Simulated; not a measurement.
**YN: testing the settings of optics runs**

Aim: run 4 optics inputs for YN as typed, and read from each log whether it ends well.

Computed with an electronic-structure code (plane waves, PAW; the settings change from run to run, as each input shows, unless a step's input says otherwise).

## 1. The system as given

It takes space group Fm-3m (No. 225, cubic). Conventional cell: a = 4.896 Å, b = 4.896 Å, c = 4.896 Å, α = 90.00°, β = 90.00°, γ = 90.00°. Y (site symmetry m-3m) has 6 N at 2.45 Å in its first shell of neighbours. Around N (site symmetry m-3m) lie 6 Y at 2.45 Å.

As a file:

```cif
data_structure
_symmetry_space_group_name_H-M 'Fm-3m'
_symmetry_Int_Tables_number 225
_cell_length_a 4.8961
_cell_length_b 4.8961
_cell_length_c 4.8961
_cell_angle_alpha 90.000
_cell_angle_beta 90.000
_cell_angle_gamma 90.000
_cell_volume 117.37
loop_
_atom_site_label
_atom_site_type_symbol
_atom_site_symmetry_multiplicity
_atom_site_Wyckoff_symbol
_atom_site_fract_x
_atom_site_fract_y
_atom_site_fract_z
_atom_site_occupancy
Y1 Y 4 a 0.00000 0.00000 0.00000 1
N1 N 4 b 0.50000 0.00000 0.00000 1
```

The cell was relaxed beforehand with r2SCAN; those runs aren't shown.

For scale, an earlier run with the standard settings (PBE, 8×8×8, gaussian width 0.1 eV, scissors 0 eV) gave ε∞ 13.24; tallest peak of ε₂: 8.9 at 7.25 eV.

## 2. Input 1

The input, input.yaml:

```yaml
crystal:
  lattice:
    - [0.0, 2.4480479768, 2.4480479768]
    - [2.4480479768, 0.0, 2.4480479768]
    - [2.4480479768, 2.4480479768, 0.0]
  atoms:
    - { symbol: "Y", position: [0.0, 0.0, 0.0] }
    - { symbol: "N", position: [0.5, 0.5, 0.5] }
kpoints:
  mp_grid: { grid: [8, 8, 8] }
hamiltonian:
  xc: lda
scf:
  occupations: { method: fixed }
output:
  optics:
    e_range: [0, 30]
    de: 40
    sigma: 0.03
    scissors: 0.6
    scheme: fermi_dirac
    bands: { spectra_wanted_up_to: 30 }
```

Started as:

```bash
> dft run input.yaml --threads 4 --pin off --max-ram 3686MiB --backend cpu --events-out ev --progress --plain --runs-dir out
```

Output:

```text
Warning: RAYON_NUM_THREADS=4 ignored (pool sized by the plan → 4); use --threads N
Engine: dft, aarch64-unknown-linux-gnu
Pseudopotentials: kind: paw
Pseudopotential: Y, paw, valence charge 11, recommended cutoff 420 eV (normal), Y.paw
Pseudopotential: N, paw, valence charge 5, recommended cutoff 420 eV (normal), N.paw
Functional definition: SPW92
  exchange = slater_x
  correlation = pw_c
Crystal: 2 atoms, lattice volume = 29.342 Å³
Basis set: ecut = 420 eV, 537 PW (Γ)
Bands: 12, of which v1, the nominal top of the filled ones, is band 8 counted from 1 (7 counted from 0)
Symmetry: 48 space group operations
Space group: Fm-3m (ITA 225), of the structure as read, at distance tolerance 3.1e-5 Å
k-points: 29 of 512
Non-local potential: Y, projectors of the file, l = 0: 3, l = 1: 2, l = 2: 2, l = 3: 1
Non-local potential: N, projectors of the file, l = 0: 2, l = 1: 2, l = 2: 1
PAW form: soft (Blöchl's): semilocal exchange-correlation on the pseudo side does not see the compensation charge
PAW frozen core: Y, regenerated for the run's functional, and the local potential with it (the file was generated under x = pbe(κ = 0.804, μ = 0.2195149727645171), c = pbe(β = 0.06672455060314922))
PAW frozen core: N, regenerated for the run's functional, and the local potential with it (the file was generated under x = pbe(κ = 0.804, μ = 0.2195149727645171), c = pbe(β = 0.06672455060314922))
PAW one-centre angular grid: Y, 590 points (default); XC on 64 Gauss nodes
PAW one-centre angular grid: N, 110 points (default); XC on 64 Gauss nodes
Initial density: superposition of atomic densities (neutral atoms: chi_scale 0, normalization atom), corrected by the library's trained network
Initial wavefunctions: pseudopotential atomic-orbital guess
Functional: x = slater, c = lda
SCF iter   1: F=—  HF=-4123.217110 eV  |F-HF|=—  |Δ(HF+E_count)|=         —  Δρ=1.21e-2  dr2=5.02e-2  ethr=1.77e-3  ⟨swp⟩=4.0  Hψ=1687  notcnv=0  defer=39
preconditioner: auto → none  [insulator: Δε(μ)=0.232 eV  Ē_g=16.816 eV  n_scr=8 (ndim 8)  ℏωp=25.6 eV  f_vac=0.000  ε∞_Penn≈3.3]
SCF iter   2: F=—  HF=-4123.218485 eV  |F-HF|=—  |Δ(HF+E_count)|=   1.38e-3  Δρ=1.32e-2  dr2=5.48e-2  ethr=3.14e-4  ⟨swp⟩=2.0  Hψ=740  notcnv=0  defer=47
SCF iter   3: F=—  HF=-4123.206715 eV  |F-HF|=—  |Δ(HF+E_count)|=   1.18e-2  Δρ=2.48e-3  dr2=5.10e-4  ethr=3.14e-4  ⟨swp⟩=2.0  Hψ=484  notcnv=0  defer=45
SCF iter   4: F=—  HF=-4123.206532 eV  |F-HF|=—  |Δ(HF+E_count)|=   1.83e-4  Δρ=1.41e-4  dr2=2.15e-6  ethr=3.19e-6  ⟨swp⟩=2.0  Hψ=502  notcnv=0  defer=47
SCF iter   5: F=—  HF=-4123.206535 eV  |F-HF|=—  |Δ(HF+E_count)|=   3.59e-6  Δρ=3.82e-5  dr2=2.01e-7  ethr=1.34e-8  ⟨swp⟩=2.3  Hψ=537  notcnv=0
SCF iter   6: F=—  HF=-4123.206535 eV  |F-HF|=—  |Δ(HF+E_count)|=   5.09e-9  Δρ=6.41e-6  dr2=8.05e-9  ethr=1.26e-9  ⟨swp⟩=2.9  Hψ=547  notcnv=0
SCF iter   7: F=—  HF=-4123.206535 eV  |F-HF|=—  |Δ(HF+E_count)|=   1.92e-9  Δρ=7.15e-7  dr2=7.52e-11  ethr=5.03e-11  ⟨swp⟩=2.0  Hψ=404  notcnv=0
SCF iter   8: F=-4123.206535 eV  HF=-4123.206535 eV  |F-HF|=0.00e0  |Δ(HF+E_count)|=  2.27e-11  Δρ=8.45e-8  dr2=1.45e-12  ethr=1.00e-12  ⟨swp⟩=4.8  Hψ=1195  notcnv=0
SCF 1 converged in 8 iterations: F = -4123.206535 eV  dr2 = 1.45e-12
NSCF: frozen V_eff on 29 k-points
Optics k sum: 0 of 29 k-points
[...]
output.optics: what the bands over the 35 summed would add to eps1, eps2 and the energy-loss function is held between a lower and an upper bound (4 Lanczos steps). eps1, eps2 and their loss function (loss_summed_bands) are given on every row as the summed bands alone make them. Along an axis, on a row where the two bounds hold the loss function to about 1 % of the greater of itself and 0.5 % of |1/eps|, its cell (loss_completed) is given, with the completed eps1 and eps2 that it is formed of (a cell that is left empty reads nan in the table and null in the record). The two bounds hold it so along every axis on the one row up to 0.000 eV. The run works to bound the rows up to 30.000 eV and no higher ones: a peak of the loss function over that energy may be left empty with no warning. To have the run work for it, set output.optics.bands.spectra_wanted_up_to to a higher energy. perfect_screening_sum, loss_f_sum_n_eff and, beside carriers, perfect_screening_limit are those of loss_summed_bands: over the bounded function the two sums would run over rows that are not all bounded, and lack what the bands left out lay past the top of the energy grid. Bounded is said of the bands left out alone, which are those that the basis at basis.ecutwfc holds: it says nothing of that cutoff, of the k-point mesh, of what the sum inside its cells errs by (eps2_relative_error), of the factors of all_electron_strengths, nor of how far the SCF is converged. The bands left out are taken at the k-points, and what their mean over the points' cells stands off that by is in neither bound: the run's estimate of it, which the test of a row counts in, is 0.00 % of |eps| at the most among the values given; where the mean stood off by over 0.5 % the points' spread read 0.1 to 3 times that
SCF converged after 8 iterations
Free energy (F): -4123.206535 eV
Harris-Foulkes:  -4123.206535 eV  (|F-HF|=0.00e0)
Internal energy: -4123.206535 eV  (E = F + TS)
E sigma→0 (E₀):  -4123.206535 eV
Fermi energy:    11.580910 eV
--- Per-component energies (eV) ---
  E_band       = -54.928649
  E_kinetic    = 436.201859
  E_local      = -610.545932  (includes V_loc(G=0)·N_el)
  E_nonlocal   = 100.050201
  E_hartree    = 186.059229
  E_xc         = -232.876865
  E_vxc        = -276.750171  (∫ρ·V_xc dr)
  E_paw        = -2841.878892  (= ΣΔE_a)
  E_vpaw       = -76.003159  (= ΣTr[D̂ρ^β])
  E_aug_tail   = 0.000091  (compensation charges beyond the density's cutoff)
  E_ewald      = -1160.625855
  E_core_change = 0.409630  (= ΣΔE_core)
  E_smearing   = -0.000000  (= −TS)
  E_closure    = -0.000000  (closes the sum)
  Σ components = -4123.206535   (vs F -4123.206535, Δ=0.00e0)
--- Band table (eV; the first three rows and the last of 29) ---
  k-point 0: bands = ["-29.0743", "-8.7710", "-8.7710", "-8.7710", "-1.0947", "11.5809", "11.5809", "11.5809", "14.6304", "14.6304", "14.6304", "15.6798"]
  k-point 1: bands = ["-29.0569", "-8.9598", "-8.7837", "-8.7837", "-0.8266", "10.6662", "11.0766", "11.0766", "14.7489", "15.0076", "15.0076", "16.5280"]
  k-point 2: bands = ["-29.0145", "-9.3778", "-8.8140", "-8.8140", "-0.1975", "9.1348", "10.2029", "10.2029", "15.1698", "15.9747", "15.9747", "18.0423"]
  k-point 28: bands = ["-28.9150", "-9.3722", "-9.3722", "-9.1840", "-0.1523", "9.4176", "10.0257", "10.0257", "15.5101", "15.5101", "18.8770", "19.4570"]
```

Run time: 8.2 s. Hardware: 4 threads of Arm Neoverse V2, shared host; peak memory 0.5 GiB.

optics.tsv begins:

```
# eps_inf(xx yy zz) = 11.383415 11.383415 11.383415
# eps_inf_bands = all
# eps_inf_summed_bands(xx yy zz) = 11.368879 11.368879 11.368879
# eps_inf_completed(xx yy zz) = 11.383415 11.383415 11.383415
# eps2_relative_error = 0.0031
# eps_inf_relative_error = 0.0038
# f_sum_n_eff(xx yy zz) = 13.766814 13.766814 13.766814 of n_electrons = 16.000000
# n_bands = 35
# n_bands_set_by = photon_energy
# valid_up_to_ev = 42.185448
# least_direct_gap_ev = 4.950843e-1 at k(fractional) = 0.000000 -0.500000 -0.500000, k_point = 20, channel = 0, bands = 7 8 (counted from 0)
```

The dielectric function from optics.tsv (isotropic):

```csv
E (eV),ε₂ xx,ε₁ xx
0.00,0.00,11.37
```

**Diagnosis.** The energy step is wider than the whole range. Cure: take a step of about 0.05 eV.

## 3. Input 2

The input, input.yaml:

```yaml
crystal:
  lattice:
    - [0.0, 2.4480479768, 2.4480479768]
    - [2.4480479768, 0.0, 2.4480479768]
    - [2.4480479768, 2.4480479768, 0.0]
  atoms:
    - { symbol: "Y", position: [0.0, 0.0, 0.0] }
    - { symbol: "N", position: [0.5, 0.5, 0.5] }
kpoints:
  mp_grid: { grid: [6, 6, 6] }
hamiltonian:
  xc: r2scan
scf:
  occupations: { method: fixed }
output:
  optics:
    e_range: [0, 20]
    de: 0.05
    sigma: 0.25
    scissors: 2.5
    scheme: gaussian
    bands: scf
```

Started as:

```bash
> dft run input.yaml --threads 4 --pin off --max-ram 3686MiB --backend cpu --events-out ev --progress --plain --runs-dir out
```

Output:

```text
Warning: RAYON_NUM_THREADS=4 ignored (pool sized by the plan → 4); use --threads N
Engine: dft, aarch64-unknown-linux-gnu
Pseudopotentials: kind: paw
Pseudopotential: Y, paw, valence charge 11, recommended cutoff 500 eV (meta_gga), Y.paw
Pseudopotential: N, paw, valence charge 5, recommended cutoff 500 eV (meta_gga), N.paw
Functional definition: r2SCAN
  parameter k0 = 0.174
  parameter k1 = 0.065
  parameter a1 = 4.9479
  exchange = r2scan_x(k0 = k0, k1 = k1, a1 = a1)
  correlation = r2scan_c
Crystal: 2 atoms, lattice volume = 29.342 Å³
Basis set: ecut = 500 eV, 725 PW (Γ), exchange–correlation on 108×108×108 points (64 copies of the dense FFT grid, shifted against one another)
Bands: 12, of which v1, the nominal top of the filled ones, is band 8 counted from 1 (7 counted from 0)
Symmetry: 48 space group operations
Space group: Fm-3m (ITA 225), of the structure as read, at distance tolerance 3.1e-5 Å
k-points: 16 of 216
Non-local potential: Y, projectors of the file, l = 0: 3, l = 1: 2, l = 2: 2, l = 3: 1
Non-local potential: N, projectors of the file, l = 0: 2, l = 1: 2, l = 2: 1
PAW form: soft (Blöchl's): semilocal exchange-correlation on the pseudo side does not see the compensation charge
PAW frozen core: Y, regenerated for the run's functional (the file was generated under x = pbe(κ = 0.804, μ = 0.2195149727645171), c = pbe(β = 0.06672455060314922))
PAW frozen core: N, regenerated for the run's functional (the file was generated under x = pbe(κ = 0.804, μ = 0.2195149727645171), c = pbe(β = 0.06672455060314922))
PAW one-centre angular grid: Y, 590 points (default); XC on 160 Gauss nodes
PAW one-centre angular grid: N, 302 points (default); XC on 160 Gauss nodes
Initial density: superposition of atomic densities (neutral atoms: chi_scale 0, normalization atom), corrected by the library's trained network
Initial wavefunctions: pseudopotential atomic-orbital guess
Functional: x = r2scan, c = r2scan; τ floored in thin density (d = 2e-4 eV/Å³)
SCF iter   1: F=—  HF=-4248.419032 eV  |F-HF|=—  |Δ(HF+E_count)|=         —  Δρ=1.17e-2  dr2=5.89e-2  dr2_τ=9.08e-2  ethr=1.77e-3  ⟨swp⟩=4.0  Hψ=947  notcnv=0  defer=19
preconditioner: auto → none  [insulator: Δε(μ)=0.728 eV  Ē_g=17.975 eV  n_scr=8 (ndim 8)  ℏωp=25.6 eV  f_vac=0.000  ε∞_Penn≈3.0]
SCF iter   2: F=—  HF=-4248.475786 eV  |F-HF|=—  |Δ(HF+E_count)|=   5.68e-2  Δρ=1.04e-2  dr2=2.30e-2  dr2_τ=5.81e-3  ethr=3.68e-4  ⟨swp⟩=2.0  Hψ=423  notcnv=0  defer=25
SCF iter   3: F=—  HF=-4248.471190 eV  |F-HF|=—  |Δ(HF+E_count)|=   4.60e-3  Δρ=3.36e-3  dr2=2.19e-3  dr2_τ=1.41e-4  ethr=1.44e-4  ⟨swp⟩=2.0  Hψ=277  notcnv=0  defer=24
SCF iter   4: F=—  HF=-4248.471043 eV  |F-HF|=—  |Δ(HF+E_count)|=   1.46e-4  Δρ=1.12e-3  dr2=4.07e-4  dr2_τ=3.97e-5  ethr=1.37e-5  ⟨swp⟩=2.1  Hψ=278  notcnv=0  defer=27
SCF iter   5: F=—  HF=-4248.470970 eV  |F-HF|=—  |Δ(HF+E_count)|=   7.34e-5  Δρ=3.79e-4  dr2=5.26e-5  dr2_τ=1.05e-6  ethr=2.54e-6  ⟨swp⟩=2.0  Hψ=225  notcnv=0  defer=5
SCF iter   6: F=—  HF=-4248.470959 eV  |F-HF|=—  |Δ(HF+E_count)|=   1.11e-5  Δρ=1.77e-5  dr2=7.89e-8  dr2_τ=1.56e-8  ethr=3.29e-7  ⟨swp⟩=2.1  Hψ=241  notcnv=0
SCF iter   7: F=—  HF=-4248.470957 eV  |F-HF|=—  |Δ(HF+E_count)|=   1.63e-6  Δρ=3.52e-6  dr2=4.68e-9  dr2_τ=4.92e-10  ethr=4.93e-10  ⟨swp⟩=2.1  Hψ=265  notcnv=0
SCF iter   8: F=—  HF=-4248.470957 eV  |F-HF|=—  |Δ(HF+E_count)|=  2.94e-10  Δρ=6.86e-7  dr2=1.80e-10  dr2_τ=1.85e-12  ethr=2.92e-11  ⟨swp⟩=2.2  Hψ=243  notcnv=0
SCF iter   9: F=-4248.470957 eV  HF=-4248.470957 eV  |F-HF|=0.00e0  |Δ(HF+E_count)|=  2.00e-11  Δρ=3.28e-8  dr2=2.05e-13  dr2_τ=9.16e-14  ethr=1.00e-12  ⟨swp⟩=2.4  Hψ=712  notcnv=0
SCF 1 converged in 9 iterations: F = -4248.470957 eV  dr2 = 2.05e-13
Optics k sum: 0 of 16 k-points
[...]
NSCF: frozen V_eff on 1 k-points
NSCF: frozen V_eff on 1 k-points
SCF converged after 9 iterations
Free energy (F): -4248.470957 eV
Harris-Foulkes:  -4248.470957 eV  (|F-HF|=0.00e0)
Internal energy: -4248.470957 eV  (E = F + TS)
E sigma→0 (E₀):  -4248.470957 eV
Fermi energy:    11.787936 eV
--- Per-component energies (eV) ---
  E_band       = -61.894808
  E_kinetic    = 437.619307
  E_local      = -606.041492  (includes V_loc(G=0)·N_el)
  E_nonlocal   = 93.916404
  E_hartree    = 187.038773
  E_xc         = -230.262355
  E_vxc        = -310.046727  (∫ρ·V_xc dr)
  E_paw        = -2969.932239  (= ΣΔE_a)
  E_vpaw       = -68.434895  (= ΣTr[D̂ρ^β])
  E_aug_tail   = 0.000019  (compensation charges beyond the density's cutoff)
  E_vtau       = 17.015036  (kinetic-family band-sum trace: ∫τ·v_τ [+ j·A + Jᵃ·Aᵃ] dr)
  E_ewald      = -1160.625855
  E_core_change = -0.183518  (= ΣΔE_core)
  E_smearing   = -0.000000  (= −TS)
  E_closure    = 0.000000  (closes the sum)
  Σ components = -4248.470957   (vs F -4248.470957, Δ=0.00e0)
--- Band table (eV; the first three rows and the last of 16) ---
  k-point 0: bands = ["-30.4366", "-9.4234", "-9.4234", "-9.4234", "-1.8657", "11.7879", "11.7879", "11.7879", "15.3308", "15.3308", "15.3308", "16.6039"]
  k-point 1: bands = ["-30.4070", "-9.7430", "-9.4432", "-9.4432", "-1.4201", "10.4025", "10.9946", "10.9946", "15.5546", "15.9834", "15.9834", "17.9737"]
  k-point 2: bands = ["-30.3470", "-10.3090", "-9.4820", "-9.4820", "-0.5630", "8.5187", "9.9181", "9.9181", "16.5239", "17.5341", "17.5341", "19.6874"]
  k-point 15: bands = ["-30.2786", "-10.1301", "-9.8755", "-9.8164", "-1.1220", "10.0025", "10.2042", "10.4736", "14.5638", "17.9379", "19.4948", "20.1355"]
```

Run time: 2.8 s. Hardware: 4 threads of Arm Neoverse V2, shared host; peak memory 0.42 GiB.

From the head of optics.tsv:

```
# eps_inf(xx yy zz) = 5.307503 5.307503 5.307503
# eps_inf_bands = summed_by_request
# eps_inf_summed_bands(xx yy zz) = 5.307503 5.307503 5.307503
# eps2_relative_error = 0.0046
# eps_inf_relative_error = 0.0037
# f_sum_n_eff(xx yy zz) = 7.639738 7.639738 7.639738 of n_electrons = 16.000000
# n_bands = 12
# valid_up_to_ev = 6.565925
# least_direct_gap_ev = 9.740100e-1 at k(fractional) = 0.000000 -0.500000 -0.500000, k_point = 12, channel = 0, bands = 7 8 (counted from 0)
```

The dielectric function from optics.tsv (isotropic), one row in 5, cut at 6.5 eV, above which the bands summed leave lines out:

```tsv
E (eV)	ε₂ xx	ε₁ xx
2.90	0.00	7.06
3.15	0.10	7.96
3.40	1.20	9.42
3.65	3.71	9.44
3.90	5.06	7.83
4.15	5.21	6.50
4.40	5.06	5.68
4.65	4.90	5.15
4.90	4.75	4.76
5.15	4.62	4.47
5.40	4.53	4.27
5.65	4.53	4.12
5.90	4.66	3.91
6.15	4.71	3.45
6.40	4.45	3.03
```

Tallest peaks of ε₂ in the range shown: 5.2 at 4.10 eV, 4.7 at 6.10 eV.

[end of part 1 of 2]
